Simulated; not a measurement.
# Sc2Al: tests of the settings, part 4 of 4

Aim, for Sc2Al: relax the cell with several choices of dispersion correction.

DFT PBE, scalar-relativistic, plane waves, PAW for the base; runs at other levels say so in their headings and inputs. Steps at another level of theory say so in their titles or inputs.

### 6 Relaxation, dispersion correction: r2SCAN, rVV10

Input file input.yaml:

```yaml
crystal:
  lattice:
    - [4.8926114005, 0.0, 0.0]
    - [-2.4463057002, 4.2371257637, 0.0]
    - [0.0, 0.0, 6.16142057]
  atoms:
    - { symbol: Sc, position: [0.0, 0.0, 0.0] }
    - { symbol: Sc, position: [0.0, 0.0, 0.5] }
    - { symbol: Sc, position: [0.3333333333, 0.6666666667, 0.75] }
    - { symbol: Sc, position: [0.6666666667, 0.3333333333, 0.25] }
    - { symbol: Al, position: [0.3333333333, 0.6666666667, 0.25] }
    - { symbol: Al, position: [0.6666666667, 0.3333333333, 0.75] }
basis:
  ecutwfc: 500
kpoints:
  mp_grid: { grid: [12, 12, 6] }
hamiltonian:
  xc: r2scan
  dispersion: rvv10
scf:
  occupations: { method: gaussian, width: 0.1 }
output:
  forces: true
  stress: true
  eigenvalues: true
relax:
  adjacent_minimum: "off"
  f_tol: 0.01
  max_steps: 60
  cell: { stress_tol: 0.05 }
```

Launch:

```
> dft run input.yaml --threads 1 --pin off --max-ram 2560MiB --backend cpu --events-out ev --progress --plain --runs-dir out
```

The program printed:

```text
Warning: RAYON_NUM_THREADS=1 ignored (pool sized by the plan → 1); use --threads N
Engine: dft, aarch64-unknown-linux-gnu
Pseudopotentials: kind: paw
Pseudopotential: Sc, paw, valence charge 11, recommended cutoff 500 eV (meta_gga), Sc.paw
Pseudopotential: Al, paw, valence charge 3, recommended cutoff 500 eV (meta_gga), Al.paw
Functional definition: r2SCAN+rVV10
  parameter k0 = 0.174
  parameter k1 = 0.065
  parameter a1 = 4.9479
  exchange = r2scan_x(k0 = k0, k1 = k1, a1 = a1)
  correlation = r2scan_c + rvv10(11.95, 0.0093)
Crystal: 6 atoms, lattice volume = 127.730 Å³
Basis set: ecut = 500 eV, 3221 PW (Γ), exchange–correlation on 160×160×216 points (64 copies of the dense FFT grid, shifted against one another)
Bands: 31, of which v1, the nominal top of the filled ones, is band 25 counted from 1 (24 counted from 0)
Symmetry: 24 space group operations
Space group: P63/mmc (ITA 194), of the structure as read, at distance tolerance 5.0e-5 Å
k-points: 76 of 864
Non-local potential: Sc, projectors of the file, l = 0: 3, l = 1: 2, l = 2: 3, l = 3: 1
Non-local potential: Al, projectors of the file, l = 0: 2, l = 1: 2, l = 2: 1
PAW form: soft (Blöchl's): semilocal exchange-correlation on the pseudo side does not see the compensation charge
rVV10 density: all electrons in the spheres
PAW frozen core: Sc, regenerated for the run's functional (the file was generated under x = pbe(κ = 0.804, μ = 0.2195149727645171), c = pbe(β = 0.06672455060314922))
PAW frozen core: Al, regenerated for the run's functional (the file was generated under x = pbe(κ = 0.804, μ = 0.2195149727645171), c = pbe(β = 0.06672455060314922))
PAW one-centre angular grid: Sc, 590 points (default); XC on 160 Gauss nodes
PAW one-centre angular grid: Al, 302 points (default); XC on 160 Gauss nodes
Initial density: superposition of atomic densities (neutral atoms: chi_scale 0, normalization atom), corrected by the library's trained network
Initial wavefunctions: pseudopotential atomic-orbital guess
Functional: x = r2scan, c = r2scan + rvv10(b = 11.95, C = 0.0093); τ floored in thin density (d = 2e-4 eV/Å³)
SCF iter   1: F=—  HF=-9641.712545 eV  |F-HF|=—  |Δ(HF+E_count)|=         —  Δρ=1.19e-2  dr2=2.25e-1  dr2_τ=2.11e-2  ethr=1.77e-3  ⟨swp⟩=6.0  Hψ=10057  notcnv=0
preconditioner: auto → Kerker (q_TF=auto, 2.333 Å⁻¹)  [metal: Δε(μ)=0.001 eV  Ē_g=3.604 eV  σ=0.100 eV  W_gap=0.01  n_scr=22 (ndim 8)  ℏωp=13.9 eV  f_vac=0.000  D(μ)=6.67/eV (n_scr^D=60)]
SCF iter   2: F=—  HF=-9641.789886 eV  |F-HF|=—  |Δ(HF+E_count)|=   7.73e-2  Δρ=4.81e-3  dr2=4.06e-2  dr2_τ=1.47e-3  ethr=4.49e-4  ⟨swp⟩=3.4  Hψ=5190  notcnv=0  defer=29
SCF iter   3: F=—  HF=-9641.781929 eV  |F-HF|=—  |Δ(HF+E_count)|=   7.96e-3  Δρ=1.45e-3  dr2=2.58e-3  dr2_τ=2.81e-4  ethr=8.13e-5  ⟨swp⟩=3.0  Hψ=4476  notcnv=0  defer=29
SCF iter   4: F=—  HF=-9641.782743 eV  |F-HF|=—  |Δ(HF+E_count)|=   8.14e-4  Δρ=7.11e-4  dr2=8.86e-4  dr2_τ=7.68e-5  ethr=5.16e-6  ⟨swp⟩=2.1  Hψ=3035  notcnv=0  defer=29
SCF iter   5: F=—  HF=-9641.782722 eV  |F-HF|=—  |Δ(HF+E_count)|=   2.07e-5  Δρ=1.79e-4  dr2=4.80e-5  dr2_τ=9.26e-7  ethr=1.77e-6  ⟨swp⟩=2.2  Hψ=3027  notcnv=0  defer=29
SCF iter   6: F=—  HF=-9641.782794 eV  |F-HF|=—  |Δ(HF+E_count)|=   7.12e-5  Δρ=5.47e-5  dr2=4.75e-6  dr2_τ=1.36e-7  ethr=9.60e-8  ⟨swp⟩=2.8  Hψ=4237  notcnv=0  defer=28
SCF iter   7: F=—  HF=-9641.782795 eV  |F-HF|=—  |Δ(HF+E_count)|=   1.04e-6  Δρ=1.20e-5  dr2=2.35e-7  dr2_τ=5.79e-9  ethr=9.50e-9  ⟨swp⟩=2.0  Hψ=2824  notcnv=0  defer=28
SCF iter   8: F=-9641.782795 eV  HF=-9641.782795 eV  |F-HF|=1.99e-9  |Δ(HF+E_count)|=   3.13e-8  Δρ=2.35e-6  dr2=9.74e-9  dr2_τ=4.24e-10  ethr=2.00e-10  ⟨swp⟩=6.7  Hψ=8236  notcnv=0
SCF 1 converged in 8 iterations: F = -9641.782795 eV  dr2 = 9.74e-9
relax step   1: F+E_penalty+E_count = -9641.78279465 eV  Δ(F+E_penalty+E_count) = +0.000e0 eV  max|allowed force component| = 1.123e-17 eV/Å  Δτ_max = 0.0000 Å  P = -0.642 GPa  Ω = 127.730 Å³  (8 SCF iters, dr2 threshold 1.00e-7 eV, accepted)
Crystal: 6 atoms, lattice volume = 125.817 Å³
Basis set: ecut = 500 eV, 3149 PW (Γ), exchange–correlation on 160×160×216 points (64 copies of the dense FFT grid, shifted against one another)
rVV10 density: all electrons in the spheres
Initial density: handed on by an earlier stage of this run
Initial wavefunctions: those handed on with the density
iter 1 solved again at ethr=2.02e-7 eV; its pass at ethr=3.10e-3 eV (dr2=1.01e-4 eV) is discarded
SCF iter   1: F=—  HF=-9641.771632 eV  |F-HF|=—  |Δ(HF+E_count)|=         —  Δρ=3.02e-4  dr2=9.87e-5  dr2_τ=5.73e-3  ethr=2.02e-7  ⟨swp⟩=2.1  Hψ=14175  notcnv=0
preconditioner: auto → Kerker (q_TF=auto, 2.339 Å⁻¹)  [metal: Δε(μ)=0.015 eV  Ē_g=3.515 eV  σ=0.100 eV  W_gap=0.08  n_scr=22 (ndim 8)  ℏωp=14.0 eV  f_vac=0.000  D(μ)=6.96/eV (n_scr^D=72)]
SCF iter   2: F=—  HF=-9641.784579 eV  |F-HF|=—  |Δ(HF+E_count)|=   1.29e-2  Δρ=2.26e-4  dr2=5.78e-5  dr2_τ=2.39e-6  ethr=1.97e-7  ⟨swp⟩=2.0  Hψ=4358  notcnv=0
SCF iter   3: F=—  HF=-9641.784593 eV  |F-HF|=—  |Δ(HF+E_count)|=   1.38e-5  Δρ=1.25e-4  dr2=1.78e-5  dr2_τ=5.91e-7  ethr=1.16e-7  ⟨swp⟩=1.1  Hψ=2388  notcnv=0
SCF iter   4: F=—  HF=-9641.784599 eV  |F-HF|=—  |Δ(HF+E_count)|=   6.40e-6  Δρ=2.61e-5  dr2=1.17e-6  dr2_τ=5.09e-8  ethr=3.56e-8  ⟨swp⟩=2.1  Hψ=2876  notcnv=0
SCF iter   5: F=-9641.784599 eV  HF=-9641.784599 eV  |F-HF|=2.53e-7  |Δ(HF+E_count)|=   1.52e-7  Δρ=1.53e-5  dr2=4.10e-7  dr2_τ=2.63e-8  ethr=1.20e-9  ⟨swp⟩=6.1  Hψ=9389  notcnv=0
SCF 2 converged in 5 iterations: F = -9641.784599 eV  dr2 = 4.10e-7
relax step   2: F+E_penalty+E_count = -9641.78459901 eV  Δ(F+E_penalty+E_count) = -1.804e-3 eV  max|allowed force component| = 1.927e-17 eV/Å  Δτ_max = 0.0000 Å  P = +0.493 GPa  Ω = 125.817 Å³  energy of the carried Pulay correction = +8.323e-4 eV  (5 SCF iters, dr2 threshold 6.00e-7 eV, accepted)
Crystal: 6 atoms, lattice volume = 126.645 Å³
Basis set: ecut = 500 eV, 3197 PW (Γ), exchange–correlation on 160×160×216 points (64 copies of the dense FFT grid, shifted against one another)
rVV10 density: all electrons in the spheres
iter 1 solved again at ethr=4.47e-8 eV; its pass at ethr=3.10e-3 eV (dr2=2.23e-5 eV) is discarded
SCF iter   1: F=—  HF=-9641.783145 eV  |F-HF|=—  |Δ(HF+E_count)|=         —  Δρ=1.28e-4  dr2=1.61e-5  dr2_τ=1.10e-3  ethr=4.47e-8  ⟨swp⟩=2.4  Hψ=12653  notcnv=0
preconditioner: auto → Kerker (q_TF=auto, 2.337 Å⁻¹)  [metal: Δε(μ)=0.009 eV  Ē_g=3.504 eV  σ=0.100 eV  W_gap=0.05  n_scr=22 (ndim 8)  ℏωp=14.0 eV  f_vac=0.000  D(μ)=7.00/eV (n_scr^D=72)]
SCF iter   2: F=—  HF=-9641.785484 eV  |F-HF|=—  |Δ(HF+E_count)|=   2.34e-3  Δρ=9.06e-5  dr2=9.09e-6  dr2_τ=3.60e-7  ethr=3.22e-8  ⟨swp⟩=2.0  Hψ=4358  notcnv=0
SCF iter   3: F=—  HF=-9641.785486 eV  |F-HF|=—  |Δ(HF+E_count)|=   2.17e-6  Δρ=5.10e-5  dr2=2.91e-6  dr2_τ=1.02e-7  ethr=1.82e-8  ⟨swp⟩=1.1  Hψ=2396  notcnv=0
SCF iter   4: F=-9641.785487 eV  HF=-9641.785487 eV  |F-HF|=1.59e-8  |Δ(HF+E_count)|=   1.06e-6  Δρ=1.10e-5  dr2=1.69e-7  dr2_τ=6.64e-9  ethr=1.20e-9  ⟨swp⟩=3.1  Hψ=7686  notcnv=0
SCF 3 converged in 4 iterations: F = -9641.785487 eV  dr2 = 1.69e-7
relax step   3: F+E_penalty+E_count = -9641.78548736 eV  Δ(F+E_penalty+E_count) = -8.884e-4 eV  max|allowed force component| = 1.908e-17 eV/Å  Δτ_max = 0.0000 Å  P = -0.006 GPa  Ω = 126.645 Å³  energy of the carried Pulay correction = +4.699e-4 eV  (4 SCF iters, dr2 threshold 6.00e-7 eV, accepted)
rVV10 density: all electrons in the spheres
Initial wavefunctions: pseudopotential atomic-orbital guess (no wavefunctions were taken with the density)
iter 1 solved again at ethr=9.34e-8 eV; its pass at ethr=3.10e-3 eV (dr2=4.67e-5 eV) is discarded
SCF iter   1: F=—  HF=-9641.784962 eV  |F-HF|=—  |Δ(HF+E_count)|=         —  Δρ=2.41e-5  dr2=2.31e-7  dr2_τ=5.99e-7  ethr=9.34e-8  ⟨swp⟩=3.3  Hψ=15877  notcnv=0
preconditioner: auto → Kerker (q_TF=auto, 2.337 Å⁻¹)  [metal: Δε(μ)=0.010 eV  Ē_g=3.504 eV  σ=0.100 eV  W_gap=0.05  n_scr=22 (ndim 8)  ℏωp=14.0 eV  f_vac=0.000  D(μ)=7.00/eV (n_scr^D=72)]
SCF iter   2: F=—  HF=-9641.785025 eV  |F-HF|=—  |Δ(HF+E_count)|=   6.36e-5  Δρ=1.32e-5  dr2=7.11e-8  dr2_τ=2.85e-8  ethr=4.63e-10  ⟨swp⟩=2.0  Hψ=2876  notcnv=0
SCF iter   3: F=—  HF=-9641.785025 eV  |F-HF|=—  |Δ(HF+E_count)|=   4.01e-8  Δρ=4.00e-6  dr2=2.40e-8  dr2_τ=2.11e-9  ethr=1.42e-10  ⟨swp⟩=2.1  Hψ=2756  notcnv=0
SCF iter   4: F=—  HF=-9641.785025 eV  |F-HF|=—  |Δ(HF+E_count)|=   1.45e-9  Δρ=1.23e-6  dr2=9.51e-10  dr2_τ=2.97e-10  ethr=4.79e-11  ⟨swp⟩=2.0  Hψ=2881  notcnv=0
SCF iter   5: F=-9641.785025 eV  HF=-9641.785025 eV  |F-HF|=7.28e-12  |Δ(HF+E_count)|=  5.48e-10  Δρ=2.17e-7  dr2=4.41e-11  dr2_τ=9.12e-12  ethr=1.00e-12  ⟨swp⟩=3.2  Hψ=8279  notcnv=0
SCF 4 converged in 5 iterations: F = -9641.785025 eV  dr2 = 4.41e-11
relax step   4: F+E_penalty+E_count = -9641.78502521 eV  Δ(F+E_penalty+E_count) = +4.622e-4 eV  max|allowed force component| = 1.821e-17 eV/Å  Δτ_max = 0.0000 Å  P = -0.007 GPa  Ω = 126.645 Å³  stress off target by 7.54e-3 GPa  SCF on the basis re-selected at this cell (its energy is not comparable with the rows above)  (5 SCF iters)
basis re-selected at this cell: Δ(F+E_penalty+E_count) = +4.622e-4 eV, ΔP = -0.001 GPa vs the last step (what re-selecting the basis moved, of the pressure what is left beyond the Pulay correction that the steps carried, after the strain that the cell walked since its last selection, with what the two solves' SCF thresholds leave and, on support functions, any second-order correction that the steps lacked; it is no measure of the basis error at this ecutwfc). This SCF's stress stands 7.54e-3 GPa from its target on what of the cell is left free (relax.cell.stress_tol is 5.00e-2 GPa) and its largest allowed force component is 1.82e-17 eV/Å (relax.f_tol is 1.00e-2 eV/Å): within both
SCF converged after 5 iterations
Free energy (F): -9641.785025 eV
Harris-Foulkes:  -9641.785025 eV  (|F-HF|=7.28e-12)
Internal energy: -9641.750041 eV  (E = F + TS)
E sigma→0 (E₀):  -9641.767533 eV
Entropy (-TS):   -0.034984 eV (-5.831 meV/atom)
Fermi energy:    9.302678 eV
--- Per-component energies (eV) ---
  E_band       = -695.866004
  E_kinetic    = 1088.717386
  E_local      = -3590.781433  (includes V_loc(G=0)·N_el)
  E_nonlocal   = 346.404377
  E_hartree    = 1270.510709
  E_xc         = -470.907877
  E_vxc        = -627.698641  (∫ρ·V_xc dr)
  E_paw        = -4802.462989  (= ΣΔE_a)
  E_vpaw       = -492.755557  (= ΣTr[D̂ρ^β])
  E_aug_tail   = 0.000012  (compensation charges beyond the density's cutoff)
  E_vtau       = 39.226111  (kinetic-family band-sum trace: ∫τ·v_τ [+ j·A + Jᵃ·Aᵃ] dr)
  E_ewald      = -3482.156042
  E_core_change = -1.074184  (= ΣΔE_core)
  E_smearing   = -0.034984  (= −TS)
  E_closure    = 0.000000  (closes the sum)
  Σ components = -9641.785025   (vs F -9641.785025, Δ=0.00e0)
--- Forces (eV/Å), atoms counted from 1 ---
  atom   1  Sc     0.00000000     0.00000000     0.00000000
  atom   2  Sc    -0.00000000     0.00000000     0.00000000
  atom   3  Sc     0.00000000     0.00000000     0.00000000
  atom   4  Sc    -0.00000000    -0.00000000    -0.00000000
  atom   5  Al    -0.00000000    -0.00000000    -0.00000000
  atom   6  Al     0.00000000     0.00000000     0.00000000
  max |Σ_I F_I| component: 5.78e-18 eV/Å
--- Stress (GPa, compression-positive) ---
       -0.007542      -0.000000       0.000000
       -0.000000      -0.007542      -0.000000
        0.000000      -0.000000      -0.006476
  P = ⅓ Tr σ = -0.0072 GPa (-0.072 kbar)
--- Band table (eV; the first three rows and the last of 76) ---
  k-point 0: bands = ["-42.3751", "-42.3132", "-42.3096", "-42.2919", "-20.1514", "-20.1235", "-20.1235", "-20.0067", "-20.0067", "-19.9695", "-19.9695", "-19.9577", "-19.9445", "-19.8863", "-19.8863", "-19.7580", "1.6529", "4.6396", "6.2314", "7.3052", "7.3052", "8.5200", "8.5200", "8.6226", "8.9239", "8.9239", "9.2377", "9.2377", "11.2885", "11.4757", "11.4757"]
  k-point 1: bands = ["-42.3720", "-42.3227", "-42.3031", "-42.2921", "-20.1278", "-20.1183", "-20.1183", "-20.0241", "-20.0241", "-19.9548", "-19.9544", "-19.9544", "-19.9477", "-19.8893", "-19.8893", "-19.7828", "1.7772", "4.2062", "6.6379", "7.3429", "7.3429", "8.2706", "8.2706", "8.6704", "9.1448", "9.1448", "9.2713", "9.2713", "11.2941", "11.3869", "11.5627"]
  k-point 2: bands = ["-42.3631", "-42.3361", "-42.2978", "-42.2929", "-20.1032", "-20.1032", "-20.0649", "-20.0525", "-20.0525", "-19.9590", "-19.9447", "-19.9321", "-19.9321", "-19.8983", "-19.8983", "-19.8473", "2.1408", "3.4413", "7.3683", "7.4580", "7.4580", "7.9319", "7.9319", "8.6126", "9.3535", "9.3535", "9.3678", "9.3678", "10.7934", "11.3310", "11.8049"]
  k-point 75: bands = ["-42.3304", "-42.3304", "-42.3143", "-42.3143", "-20.1416", "-20.1416", "-20.0781", "-20.0781", "-19.9954", "-19.9954", "-19.9553", "-19.9553", "-19.8906", "-19.8906", "-19.8442", "-19.8442", "4.2338", "4.2338", "6.0750", "6.0750", "6.6121", "6.6121", "8.6149", "8.6149", "9.6583", "9.6583", "10.0015", "10.0015", "10.5673", "10.5673", "10.9669"]
--- Relaxed structure (3 steps of the walk, 3 accepted, 1 SCFs on fresh bases) ---
  F+E_penalty+E_count = -9641.78502521 eV   max|allowed force component| = 1.821e-17 eV/Å   (the final SCF, on the basis selected at the relaxed cell)
  cell:  # Å, volume = 126.6455 Å³
    - [4.878004020398911, -2.878116596741192e-11, 6.236807072884797e-35]
    - [-2.4390020101745296, 4.224475401442472, -2.949614993797352e-35]
    - [1.1781313161099123e-34, 0.0, 6.145748240428905]
  atoms:
    - { symbol: Sc, position: [-8.79539596781591e-36, -1.027837312889157e-35, 8.302876514690824e-36] }
    - { symbol: Sc, position: [-1.4800192011250356e-35, -1.0396742109302902e-35, 0.49999999999999994] }
    - { symbol: Sc, position: [0.3333333333333333, 0.6666666666666665, 0.7499999999999998] }
    - { symbol: Sc, position: [0.6666666666666666, 0.3333333333333333, 0.24999999999999997] }
    - { symbol: Al, position: [0.3333333333333333, 0.6666666666666665, 0.24999999999999997] }
    - { symbol: Al, position: [0.6666666666666666, 0.3333333333333333, 0.7499999999999998] }
```

Run time: 2.7 min. Hardware: 1 thread of Arm Neoverse V1, shared host; peak memory 0.96 GiB.

The steps of the relaxation:

| step | energy from step 1 (eV/cell) | largest force component (eV/Å) | pressure (GPa) | volume (Å³) |
| --- | --- | --- | --- | --- |
| 1 | 0.0000 | 0.0000 | -0.64 | 127.73 |
| 2 | -0.0018 | 0.0000 | 0.49 | 125.82 |
| 3 | -0.0027 | 0.0000 | -0.01 | 126.65 |
| 4 | -0.0022 | 0.0000 | -0.01 | 126.65 |

Step 1 is the start. Step 4 repeats the geometry before it on a plane-wave basis chosen anew for that cell, so its energy need not be comparable with the rows above.

|  | before | after | change |
| --- | --- | --- | --- |
| a (Å) | 4.893 | 4.878 | -0.3 % |
| b (Å) | 4.893 | 4.878 | -0.3 % |
| c (Å) | 6.161 | 6.146 | -0.3 % |
| volume (Å³/atom) | 21.29 | 21.11 | -0.8 % |
| shortest distance (Å) | 2.825 | 2.816 | -0.3 % |
| space group (0.01 Å) | P6_3/mmc | P6_3/mmc | same |

The run keeps the 24 symmetry operations of the start, so it could not have lowered the symmetry.

This run gives -1606.9613 eV/atom at zero smearing, volume 21.11 Å³/atom and no gap on the mesh.

### 7 The sweep of the dispersion correction of a full relaxation side by side

Each run relaxed cell and atoms to zero pressure from the same start. Lengths are those of the conventional cell, space group P6_3/mmc.

| dispersion correction | a (Å) | c (Å) | volume (Å³/atom) | volume against the start | gap on the mesh (eV) | CPU time |
| --- | --- | --- | --- | --- | --- | --- |
| PBE, none | 4.899 | 6.160 | 21.34 | +0.2 % | metal | 74 s |
| PBE, D3(BJ) | 4.835 | 6.062 | 20.45 | -3.9 % | metal | 94 s |
| PBE, D3(BJ)+ATM | 4.843 | 6.075 | 20.57 | -3.4 % | metal | 1.8 min |
| PBE, D4 | 4.852 | 6.089 | 20.69 | -2.8 % | metal | 95 s |
| r2SCAN, none | 4.888 | 6.163 | 21.26 | -0.2 % | metal | 2.6 min |
| r2SCAN, rVV10 | 4.878 | 6.146 | 21.11 | -0.8 % | metal | 2.7 min |

The times were taken beside other jobs on the same host; read them as orders of magnitude.

### 8 What came out

This closing draws on all 4 parts.

```
                                         quantity                                                                                                                    value
relaxed volume by dispersion correction (Å³/atom)  PBE, none: 21.34; PBE, D3(BJ): 20.45; PBE, D3(BJ)+ATM: 20.57; PBE, D4: 20.69; r2SCAN, none: 21.26; r2SCAN, rVV10: 21.11
```

What this shows: The relaxed volumes span 4.3 %, from PBE, D3(BJ) (smallest) to PBE, none (largest). The pair corrections change the volume by up to -4.1 %; an added attraction shrinks any cell somewhat, needed or not.
